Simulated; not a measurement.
# ZnS: relaxation and properties, part 2 of 3

Aim: for ZnS, find the equilibrium cell, see whether it has a gap, which orbitals make up the states near it and how charge is shared and locate the band edges and the effective masses.

DFT r2SCAN, scalar-relativistic, plane waves, PAW. Earlier steps stand in the parts before.

### Step 4. Bands, states and charges

Contents of input.yaml:

```yaml
crystal:
  lattice:
    - [3.8094677726, 0.0, 0.0]
    - [-1.9047338863, 3.299095866, 0.0]
    - [0.0, 0.0, 24.9132929849]
  atoms:
    - { symbol: Zn, position: [0.3333333333, 0.6666666667, 0.1251865175] }
    - { symbol: Zn, position: [0.0, 0.0, 0.0003008438] }
    - { symbol: Zn, position: [0.6666666667, 0.3333333333, 0.6248192927] }
    - { symbol: Zn, position: [0.6666666667, 0.3333333333, 0.8752095079] }
    - { symbol: Zn, position: [0.0, 0.0, 0.7499039343] }
    - { symbol: Zn, position: [0.3333333333, 0.6666666667, 0.4999191375] }
    - { symbol: Zn, position: [0.0, 0.0, 0.375008481] }
    - { symbol: Zn, position: [0.6666666667, 0.3333333333, 0.2500971024] }
    - { symbol: S, position: [0.6666666667, 0.3333333333, 0.3437556985] }
    - { symbol: S, position: [0.6666666667, 0.3333333333, 0.7184648793] }
    - { symbol: S, position: [0.3333333333, 0.6666666667, 0.2188448055] }
    - { symbol: S, position: [0.0, 0.0, 0.843710753] }
    - { symbol: S, position: [0.6666666667, 0.3333333333, 0.9690008191] }
    - { symbol: S, position: [0.0, 0.0, 0.0939368564] }
    - { symbol: S, position: [0.3333333333, 0.6666666667, 0.5935752519] }
    - { symbol: S, position: [0.0, 0.0, 0.4686671191] }
basis:
  ecutwfc: 500
kpoints:
  mp_grid: { grid: [9, 9, 1] }
  band_path:
    path:
      - [[0.0, 0.0, 0.0], [0.5, 0.0, 0.0], [0.33333333, 0.33333333, 0.0], [0.0, 0.0, 0.0], [0.0, 0.0, 0.5], [0.5, 0.0, 0.5], [0.33333333, 0.33333333, 0.5], [0.0, 0.0, 0.5]]
      - [[0.5, 0.0, 0.5], [0.5, 0.0, 0.0]]
      - [[0.33333333, 0.33333333, 0.5], [0.33333333, 0.33333333, 0.0]]
    npoints: 10
hamiltonian:
  xc: r2scan
scf:
  occupations: { method: gaussian, width: 0.02 }
  n_extra_bands: 40
output:
  forces: true
  stress: true
  eigenvalues: true
  populations: true
  dos: { projected: true, de: 0.02, nscf_kmesh: { grid: [14, 14, 2] } }
  bader: false
  write_density: true
  write_potential: true
  elf: true
  volumetric_format: npy
```

Run with:

```console
dft run input.yaml --threads 8 --pin off --max-ram 22528MiB --backend cpu --events-out ev --progress --plain --runs-dir out
```

Log:

```text
Warning: RAYON_NUM_THREADS=8 ignored (pool sized by the plan → 8); use --threads N
scf.n_extra_bands = 40 over 72 filled bands (N_el = 144.0): the run solves 112 bands
Engine: dft, aarch64-unknown-linux-gnu
Pseudopotentials: kind: paw
Pseudopotential: Zn, paw, valence charge 12, recommended cutoff 500 eV (meta_gga), Zn.paw
Pseudopotential: S, paw, valence charge 6, recommended cutoff 500 eV (meta_gga), S.paw
Functional definition: r2SCAN
  parameter k0 = 0.174
  parameter k1 = 0.065
  parameter a1 = 4.9479
  exchange = r2scan_x(k0 = k0, k1 = k1, a1 = a1)
  correlation = r2scan_c
Crystal: 16 atoms, lattice volume = 313.105 Å³
Basis set: ecut = 500 eV, 7849 PW (Γ), exchange–correlation on 120×120×768 points (64 copies of the dense FFT grid, shifted against one another)
Bands: 112, of which v1, the nominal top of the filled ones, is band 72 counted from 1 (71 counted from 0)
Symmetry: 6 space group operations
Space group: P3m1 (ITA 156), of the structure as read, at distance tolerance 6.8e-5 Å
k-points: 12 of 81 (time reversal used)
Non-local potential: Zn, projectors of the file, l = 0: 2, l = 1: 2, l = 2: 3, l = 3: 1
Non-local potential: S, projectors of the file, l = 0: 2, l = 1: 2, l = 2: 2
PAW form: soft (Blöchl's): semilocal exchange-correlation on the pseudo side does not see the compensation charge
PAW frozen core: Zn, regenerated for the run's functional (the file was generated under x = pbe(κ = 0.804, μ = 0.2195149727645171), c = pbe(β = 0.06672455060314922))
PAW frozen core: S, regenerated for the run's functional (the file was generated under x = pbe(κ = 0.804, μ = 0.2195149727645171), c = pbe(β = 0.06672455060314922))
PAW one-centre angular grid: Zn, 590 points (default); XC on 261 of its mesh's 2673 points in the sphere
PAW one-centre angular grid: S, 302 points (default); XC on 160 Gauss nodes
Initial density: superposition of atomic densities (neutral atoms: chi_scale 0, normalization atom), corrected by the library's trained network
Initial wavefunctions: pseudopotential atomic-orbital guess
Functional: x = r2scan, c = r2scan; τ floored in thin density (d = 2e-4 eV/Å³)
SCF iter   1: F=—  HF=-33867.611060 eV  |F-HF|=—  |Δ(HF+E_count)|=         —  Δρ=1.54e-2  dr2=3.74e-1  dr2_τ=5.29e-2  ethr=1.77e-3  ⟨swp⟩=6.8  Hψ=6369  notcnv=0  defer=189
preconditioner: auto → Resta (q_TF=auto, 2.397 Å⁻¹)  ε∞=4.3  [insulator: Δε(μ)=2.703 eV  Ē_g=13.966 eV  σ=0.020 eV  W_gap=1.00  n_scr=84 (ndim 8)  ℏωp=25.2 eV  f_vac=0.029  D(μ)=0.00/eV (n_scr^D=0)  ε∞_Penn≈4.3]
SCF iter   2: F=—  HF=-33867.608382 eV  |F-HF|=—  |Δ(HF+E_count)|=   2.68e-3  Δρ=2.36e-3  dr2=1.16e-2  dr2_τ=2.24e-3  ethr=2.60e-4  ⟨swp⟩=2.6  Hψ=2429  notcnv=0  defer=394
SCF iter   3: F=—  HF=-33867.594304 eV  |F-HF|=—  |Δ(HF+E_count)|=   1.41e-2  Δρ=3.21e-3  dr2=1.48e-2  dr2_τ=1.12e-4  ethr=8.08e-6  ⟨swp⟩=2.0  Hψ=1810  notcnv=0  defer=394
SCF iter   4: F=—  HF=-33867.593453 eV  |F-HF|=—  |Δ(HF+E_count)|=   8.51e-4  Δρ=5.63e-4  dr2=5.60e-4  dr2_τ=3.63e-5  ethr=8.08e-6  ⟨swp⟩=2.8  Hψ=1739  notcnv=0  defer=394
SCF iter   5: F=—  HF=-33867.593539 eV  |F-HF|=—  |Δ(HF+E_count)|=   8.59e-5  Δρ=1.36e-4  dr2=4.77e-5  dr2_τ=1.33e-6  ethr=3.89e-7  ⟨swp⟩=3.0  Hψ=1880  notcnv=0  defer=394
SCF iter   6: F=—  HF=-33867.593407 eV  |F-HF|=—  |Δ(HF+E_count)|=   1.32e-4  Δρ=4.68e-5  dr2=4.61e-6  dr2_τ=2.70e-8  ethr=3.31e-8  ⟨swp⟩=2.9  Hψ=1928  notcnv=0  defer=394
SCF iter   7: F=—  HF=-33867.593408 eV  |F-HF|=—  |Δ(HF+E_count)|=   1.16e-6  Δρ=2.87e-5  dr2=1.51e-6  dr2_τ=1.40e-8  ethr=3.20e-9  ⟨swp⟩=2.0  Hψ=1720  notcnv=0  defer=394
SCF iter   8: F=-33867.593407 eV  HF=-33867.593407 eV  |F-HF|=3.13e-8  |Δ(HF+E_count)|=   7.54e-7  Δρ=5.88e-6  dr2=8.55e-8  dr2_τ=1.95e-9  ethr=6.94e-11  ⟨swp⟩=15.5  Hψ=12177  notcnv=0
SCF 1 converged in 8 iterations: F = -33867.593407 eV  dr2 = 8.55e-8
NSCF: frozen V_eff on 93 k-points
NSCF: frozen V_eff on 48 k-points
SCF converged after 8 iterations
Free energy (F): -33867.593407 eV
Harris-Foulkes:  -33867.593407 eV  (|F-HF|=3.13e-8)
Internal energy: -33867.593407 eV  (E = F + TS)
E sigma→0 (E₀):  -33867.593407 eV
Fermi energy:    6.979465 eV
--- Per-component energies (eV) ---
  E_band       = -9.191927
  E_kinetic    = 1900.517567
  E_local      = -16336.955573  (includes V_loc(G=0)·N_el)
  E_nonlocal   = 5172.843414
  E_hartree    = 6854.839959
  E_xc         = -1726.395234
  E_vxc        = -1185.945009  (∫ρ·V_xc dr)
  E_paw        = -19679.267282  (= ΣΔE_a)
  E_vpaw       = -3328.013570  (= ΣTr[D̂ρ^β])
  E_aug_tail   = -0.000538  (compensation charges beyond the density's cutoff)
  E_vtau       = 58.675999  (kinetic-family band-sum trace: ∫τ·v_τ [+ j·A + Jᵃ·Aᵃ] dr)
  E_ewald      = -10050.836639
  E_core_change = -2.339084  (= ΣΔE_core)
  E_smearing   = -0.000000  (= −TS)
  E_closure    = 0.000000  (closes the sum)
  Σ components = -33867.593407   (vs F -33867.593407, Δ=0.00e0)
--- Forces (eV/Å), atoms counted from 1 ---
  atom   1  Zn     0.00000000     0.00000000    -0.00175275
  atom   2  Zn     0.00000000     0.00000000    -0.00152071
  atom   3  Zn    -0.00000000     0.00000000    -0.00261777
  atom   4  Zn     0.00000000    -0.00000000    -0.00143905
  atom   5  Zn    -0.00000000     0.00000000    -0.00213608
  atom   6  Zn     0.00000000     0.00000000    -0.00221400
  atom   7  Zn     0.00000000     0.00000000    -0.00199697
  atom   8  Zn     0.00000000     0.00000000    -0.00198613
  atom   9  S      0.00000000    -0.00000000     0.00200074
  atom  10  S      0.00000000    -0.00000000     0.00278208
  atom  11  S      0.00000000    -0.00000000     0.00188489
  atom  12  S      0.00000000     0.00000000     0.00218064
  atom  13  S      0.00000000    -0.00000000     0.00130963
  atom  14  S      0.00000000    -0.00000000     0.00152288
  atom  15  S      0.00000000    -0.00000000     0.00206178
  atom  16  S      0.00000000    -0.00000000     0.00186766
  max |Σ_I F_I| component: 5.32e-5 eV/Å
--- Stress (GPa, compression-positive) ---
       -0.003973       0.000000       0.000000
        0.000000      -0.003973       0.000000
        0.000000       0.000000       0.009558
  P = ⅓ Tr σ = 0.0005 GPa (0.005 kbar)
--- Band table (eV; the first three rows and the last of 12) ---
  k-point 0: bands = ["-8.1231", "-8.0039", "-7.9981", "-7.6838", "-7.6836", "-7.3270", "-7.3213", "-7.1587", "-0.9208", "-0.9146", "-0.9142", "-0.9142", "-0.9012", "-0.8954", "-0.8954", "-0.8792", "-0.8792", "-0.8619", "-0.8607", "-0.8449", "-0.8449", "-0.8421", "-0.8421", "-0.8086", "-0.8086", "-0.8040", "-0.8040", "-0.7888", "-0.7888", "-0.6350", "-0.6307", "-0.3834", "-0.3834", "-0.3728", "-0.3728", "-0.3686", "-0.3686", "-0.3644", "-0.3644", "-0.3598", "-0.3598", "-0.3474", "-0.3474", "-0.3437", "-0.3437", "-0.3205", "-0.3205", "-0.1615", "0.1608", "1.1504", "1.1565", "2.7415", "2.7416", "4.5031", "4.5172", "4.7122", "4.7122", "4.8297", "4.8297", "4.8327", "4.8327", "5.1342", "5.1342", "5.1343", "5.1343", "5.4655", "5.4655", "5.4714", "5.4714", "5.5975", "5.6198", "5.6198", "8.3391", "9.1191", "9.1770", "9.3437", "9.4962", "9.5365", "9.6651", "9.6779", "12.3553", "12.3931", "12.4347", "12.4347", "12.5358", "12.6286", "12.6286", "12.7138", "12.7138", "12.9971", "12.9971", "13.0127", "13.0127", "13.0469", "13.0507", "13.0623", "13.0623", "13.0915", "13.0915", "13.4965", "13.4965", "14.4462", "14.5141", "15.1711", "16.5395", "16.5395", "17.0901", "17.0901", "17.2232", "17.2232", "17.4139", "17.4139"]
  k-point 1: bands = ["-8.0370", "-7.9216", "-7.9158", "-7.6136", "-7.6117", "-7.2713", "-7.2653", "-7.1109", "-0.9328", "-0.9159", "-0.9114", "-0.8962", "-0.8959", "-0.8877", "-0.8776", "-0.8679", "-0.8628", "-0.8596", "-0.8589", "-0.8295", "-0.8191", "-0.8145", "-0.8121", "-0.8074", "-0.7958", "-0.7875", "-0.7827", "-0.7764", "-0.7632", "-0.6279", "-0.6209", "-0.3958", "-0.3885", "-0.3876", "-0.3811", "-0.3808", "-0.3757", "-0.3718", "-0.3636", "-0.3585", "-0.3550", "-0.3459", "-0.3450", "-0.3360", "-0.3349", "-0.3171", "-0.3153", "-0.1302", "0.2924", "1.2143", "1.2201", "2.7074", "2.7194", "4.1000", "4.1295", "4.1736", "4.2747", "4.3838", "4.4798", "4.5367", "4.5469", "4.7803", "4.7966", "4.8016", "4.8672", "5.0759", "5.1582", "5.1695", "5.1856", "5.4612", "5.4782", "5.4905", "8.9772", "9.5607", "9.6661", "9.9138", "10.0705", "10.1208", "10.2024", "10.2241", "11.7580", "11.9961", "12.0542", "12.2464", "12.4566", "12.4764", "12.6070", "12.6899", "12.7585", "12.7911", "12.9530", "13.0556", "13.0942", "13.1561", "13.1624", "13.3139", "13.3981", "13.4770", "13.5410", "13.6259", "13.8948", "14.2118", "14.3899", "15.0913", "15.7501", "16.1557", "16.4090", "16.4325", "16.5876", "17.0502", "17.3685", "17.7959"]
  k-point 2: bands = ["-7.7998", "-7.6996", "-7.6882", "-7.4318", "-7.4151", "-7.1336", "-7.1185", "-6.9928", "-0.9509", "-0.9267", "-0.8996", "-0.8872", "-0.8531", "-0.8526", "-0.8380", "-0.8363", "-0.8266", "-0.8174", "-0.8059", "-0.8015", "-0.7931", "-0.7891", "-0.7856", "-0.7469", "-0.7450", "-0.7344", "-0.7335", "-0.7056", "-0.6964", "-0.6077", "-0.5619", "-0.4320", "-0.4105", "-0.3934", "-0.3893", "-0.3825", "-0.3816", "-0.3657", "-0.3635", "-0.3606", "-0.3442", "-0.3321", "-0.3307", "-0.3261", "-0.3078", "-0.2955", "-0.2818", "-0.0908", "0.6145", "1.3301", "1.3356", "2.2732", "2.4806", "2.9117", "3.0377", "3.0916", "3.3828", "3.5004", "3.5566", "3.8254", "4.0682", "4.0994", "4.1415", "4.2997", "4.4860", "4.6748", "4.7294", "4.8965", "4.9368", "5.1306", "5.1766", "5.2256", "9.7477", "9.8803", "10.2131", "10.4233", "10.4831", "10.5551", "10.7035", "10.8246", "11.0040", "11.3269", "11.9647", "12.0064", "12.2834", "12.5185", "12.7340", "12.8182", "13.0494", "13.0972", "13.1875", "13.2415", "13.4520", "13.6109", "13.7385", "13.8953", "13.9415", "14.0521", "14.1542", "14.4805", "14.5567", "14.6162", "14.7138", "14.9592", "15.0771", "15.7420", "16.1727", "16.2359", "16.4293", "17.0288", "17.0916", "17.4017"]
  k-point 11: bands = ["-6.9238", "-6.9237", "-6.9211", "-6.9185", "-6.9159", "-6.9149", "-6.9014", "-6.8982", "-0.8309", "-0.7917", "-0.7889", "-0.7837", "-0.7806", "-0.7767", "-0.7516", "-0.7148", "-0.7054", "-0.6756", "-0.6710", "-0.6682", "-0.6643", "-0.6500", "-0.6472", "-0.5903", "-0.4724", "-0.4615", "-0.4339", "-0.4334", "-0.4308", "-0.4277", "-0.4218", "-0.4179", "-0.3868", "-0.3838", "-0.3763", "-0.3731", "-0.3701", "-0.3565", "-0.3515", "-0.3484", "-0.1069", "-0.1008", "-0.0792", "-0.0651", "-0.0645", "-0.0579", "-0.0365", "-0.0336", "0.8103", "0.8174", "0.8345", "0.8632", "0.8658", "0.8939", "1.0829", "1.0847", "1.9327", "2.4123", "2.4139", "2.5125", "2.5155", "2.6352", "2.6368", "3.1645", "3.5102", "3.5103", "3.7601", "3.9071", "3.9095", "3.9691", "4.0409", "4.0445", "10.3596", "10.6417", "10.6482", "10.7352", "10.7383", "10.9983", "11.2005", "11.7037", "11.7130", "12.2012", "12.2047", "12.4780", "12.5033", "12.6506", "12.6510", "13.2758", "13.6424", "13.6469", "13.9311", "13.9313", "14.0349", "14.6331", "14.8022", "14.8031", "15.1813", "15.1839", "15.4461", "15.5520", "15.5545", "15.5688", "16.0072", "16.2384", "16.5787", "16.5955", "16.9056", "16.9117", "16.9832", "17.0005", "17.0073", "17.3417"]
--- Löwdin populations: 16 sites ---
  site symbol       q [e]
     0     Zn     10.6922
     1     Zn     10.6902
     2     Zn     10.6920
     3     Zn     10.6900
     4     Zn     10.6919
     5     Zn     10.6922
     6     Zn     10.6922
     7     Zn     10.6922
     8      S      7.1177
     9      S      7.1193
    10      S      7.1177
    11      S      7.1221
    12      S      7.1195
    13      S      7.1170
    14      S      7.1175
    15      S      7.1177
  spilling = 0.010546 (of n_electrons = 144.000000)
```

Wall time 2.1 min (8 threads of Arm Neoverse V2, shared host); peak memory 4.2 GiB.

Per atom:

```
atom  Löwdin electrons
 Zn1             10.69
 Zn2             10.69
 Zn3             10.69
 Zn4             10.69
 Zn5             10.69
 Zn6             10.69
 Zn7             10.69
 Zn8             10.69
  S9              7.12
 S10              7.12
 S11              7.12
 S12              7.12
 S13              7.12
 S14              7.12
 S15              7.12
 S16              7.12
```

The Löwdin counts miss 1.52 of the 144 electrons, which the atomic orbitals do not span, so they are no charges.

bands.tsv at the labelled points (eV, zero at the valence-band top; the bands nearest the gap):

| point | band 69 | band 70 | band 71 | band 72 | band 73 | band 74 | band 75 | band 76 |
| --- | --- | --- | --- | --- | --- | --- | --- | --- |
| Γ | -0.15 | -0.02 | 0.00 | 0.00 | 2.72 | 3.50 | 3.56 | 3.72 |
| M | -1.14 | -1.14 | -1.05 | -0.90 | 3.78 | 3.87 | 4.00 | 4.04 |
| K | -1.71 | -1.65 | -1.58 | -1.57 | 4.74 | 5.02 | 5.03 | 5.12 |
| Γ | -0.15 | -0.02 | 0.00 | 0.00 | 2.72 | 3.50 | 3.56 | 3.72 |
| A | -0.04 | -0.04 | -0.03 | -0.03 | 2.97 | 3.02 | 3.73 | 3.85 |
| L | -1.36 | -1.01 | -0.97 | -0.96 | 3.72 | 3.81 | 4.02 | 4.20 |
| H | -1.81 | -1.68 | -1.52 | -1.52 | 4.86 | 4.87 | 4.87 | 5.03 |
| A | -0.04 | -0.04 | -0.03 | -0.03 | 2.97 | 3.02 | 3.73 | 3.85 |
| L | -1.36 | -1.01 | -0.97 | -0.96 | 3.72 | 3.81 | 4.02 | 4.20 |
| M | -1.14 | -1.14 | -1.05 | -0.90 | 3.78 | 3.87 | 4.00 | 4.04 |
| H | -1.81 | -1.68 | -1.52 | -1.52 | 4.86 | 4.87 | 4.87 | 5.03 |
| K | -1.71 | -1.65 | -1.58 | -1.57 | 4.74 | 5.02 | 5.03 | 5.12 |

Highest filled and lowest empty level along the path:

```
distance (1/Å)  highest filled (eV)  lowest empty (eV)
          0.00                 0.00               2.72
          0.38                -0.34               4.04
          0.76                -0.82               3.87
          1.06                -1.05               3.93
          1.28                -1.25               4.45
          1.50                -1.57               4.74
          1.94                -0.68               4.93
          2.38                -0.08               3.40
          2.63                 0.00               2.73
          2.68                -0.01               2.83
          2.73                -0.03               2.97
          3.11                -0.32               3.98
          3.49                -0.87               3.90
          3.79                -0.97               3.85
          4.01                -1.26               4.38
          4.23                -1.52               4.86
          4.67                -0.69               4.83
          5.11                -0.18               3.57
          5.34                -0.95               3.72
          5.39                -0.92               3.74
          5.44                -0.91               3.78
          5.48                -1.52               4.84
          5.53                -1.55               4.77
          5.58                -1.57               4.74
```

States per cell in windows of 1 eV, from dos.tsv and pdos.tsv (zero at the valence-band top):

```
from  to  total  Zn 4s  Zn 3d   S 3p
  -6  -5  28.49   0.40  26.80   0.95
  -5  -4   9.77   2.05   1.73   5.52
  -4  -3   5.03   0.46   0.81   3.35
  -3  -2  11.50   0.32   1.10   9.49
  -2  -1  14.47   0.15   1.26  12.44
  -1   0   6.34   0.02   0.59   5.53
   0   1   0.01   0.00   0.00   0.01
   1   2   0.00   0.00   0.00   0.00
   2   3   0.01   0.01   0.00   0.00
   3   4   0.80   0.33   0.00   0.09
   4   5   9.72   3.20   0.03   1.36
   5   6   9.11   2.69   0.03   1.48
   6   7  10.41   1.63   0.02   1.04
   7   8  10.85   0.39   0.02   0.39
```

A further 68 or so states lie below the table's range.

Density in a lattice plane of the grid's cell (edges 3.81 and 24.91 Å, at 0.333 of the third edge), which holds Zn and S.

Values in e/Å³, 12 rows by 6 columns:
```
 0.06  0.03  0.07  0.26  0.49  0.26
 0.23  0.32  0.22  0.16  0.22  0.17
 0.21  0.20  0.21  0.53  0.79  0.53
 0.06  0.03  0.07  0.26  0.50  0.26
 0.22  0.31  0.23  0.17  0.24  0.17
 0.21  0.38  0.21  0.06  0.02  0.06
 0.07  0.09  0.06  0.04  0.04  0.04
 0.22  0.08  0.23  1.00  0.59  0.97
 0.22  0.19  0.22  1.58 36.02  1.98
 0.06  0.10  0.07  0.03  0.03  0.03
 0.23  0.41  0.22  0.05  0.02  0.06
 0.22  0.20  0.21  0.54  0.82  0.54
```
Columns run along the first of these edges and rows up along the second, over one cell in 6 and 12 even steps from the bottom left corner. Atoms in the plane (fractional): Zn at (0.67, 0.62), Zn at (0.67, 0.88), Zn at (0.67, 0.25), S at (0.67, 0.34), S at (0.67, 0.72), S at (0.67, 0.97).

ELF in the same plane.

Ten even steps from ' ' (0.00) to '@' (0.83):
```
**  **@@##@@
........  ..
##%%**......
::--::      
--..--@@@@@@
**  **@@##@@
......::....
##%%**::....
::--::      
--==--..  ..
**%%**    ..
......--++--
##..##@@  @@
::  ::##%%##
--**--..  ..
**##**::....
......      
##%%**..  ..
::==::      
--..--@@@@@@
```
Columns run along the first of these edges and rows up along the second, over one cell in 6 and 20 even steps from the bottom left corner. Atoms in the plane (fractional): Zn at (0.67, 0.62), Zn at (0.67, 0.88), Zn at (0.67, 0.25), S at (0.67, 0.34), S at (0.67, 0.72), S at (0.67, 0.97).

Both are smooth fields of the valence electrons: close to the nuclei they are not physical.

Outside the cores ELF peaks at 0.90 on the S–Zn line, 0.8 Å from S.

### Step 5. Seeking the band edges over the whole zone

input.yaml, as its differences from that of step 4:

```diff
@@ -26,8 +26,3 @@
   mp_grid: { grid: [9, 9, 1] }
-  band_path:
-    path:
-      - [[0.0, 0.0, 0.0], [0.5, 0.0, 0.0], [0.33333333, 0.33333333, 0.0], [0.0, 0.0, 0.0], [0.0, 0.0, 0.5], [0.5, 0.0, 0.5], [0.33333333, 0.33333333, 0.5], [0.0, 0.0, 0.5]]
-      - [[0.5, 0.0, 0.5], [0.5, 0.0, 0.0]]
-      - [[0.33333333, 0.33333333, 0.5], [0.33333333, 0.33333333, 0.0]]
-    npoints: 10
+  band_path: { path: [VBM, CBM], npoints: 2 }
 hamiltonian:
@@ -36,13 +31,11 @@
   occupations: { method: gaussian, width: 0.02 }
-  n_extra_bands: 40
 output:
-  forces: true
-  stress: true
+  forces: false
+  stress: false
   eigenvalues: true
-  populations: true
-  dos: { projected: true, de: 0.02, nscf_kmesh: { grid: [14, 14, 2] } }
-  bader: false
-  write_density: true
-  write_potential: true
-  elf: true
-  volumetric_format: npy
+checkpoint:
+  read: start.run
+  write: ck
+  compress: false
+  write_wavefunctions: false
+  write_every: 100000
```

Run with:

```console
dft run input.yaml --threads 8 --pin off --max-ram 22528MiB --backend cpu --events-out ev --progress --plain --runs-dir out
```

Log, shortened:

```text
Warning: RAYON_NUM_THREADS=8 ignored (pool sized by the plan → 8); use --threads N
[...]
[... 4 set-up lines as earlier in the session ...]
[...]
Crystal: 16 atoms, lattice volume = 313.105 Å³
[...]
NSCF: frozen V_eff on 34 k-points
NSCF: frozen V_eff on 34 k-points
NSCF: frozen V_eff on 34 k-points
NSCF: frozen V_eff on 11 k-points
NSCF: frozen V_eff on 4 k-points
NSCF: frozen V_eff on 4 k-points
NSCF: frozen V_eff on 4 k-points
NSCF: frozen V_eff on 4 k-points
NSCF: frozen V_eff on 4 k-points
NSCF: frozen V_eff on 3 k-points
SCF converged after 3 iterations
Free energy (F): -33867.593407 eV
[...]
E sigma→0 (E₀):  -33867.593407 eV
Fermi energy:    6.979432 eV
[...]
--- Band table (eV; the first three rows and the last of 12) ---
[...]
```

It took 58 s on 8 threads of Arm Neoverse V2, shared host; peak memory 2.6 GiB.

start.run is the saved state of the run that this one goes on from.

(Part 2 of 3 ends here.)
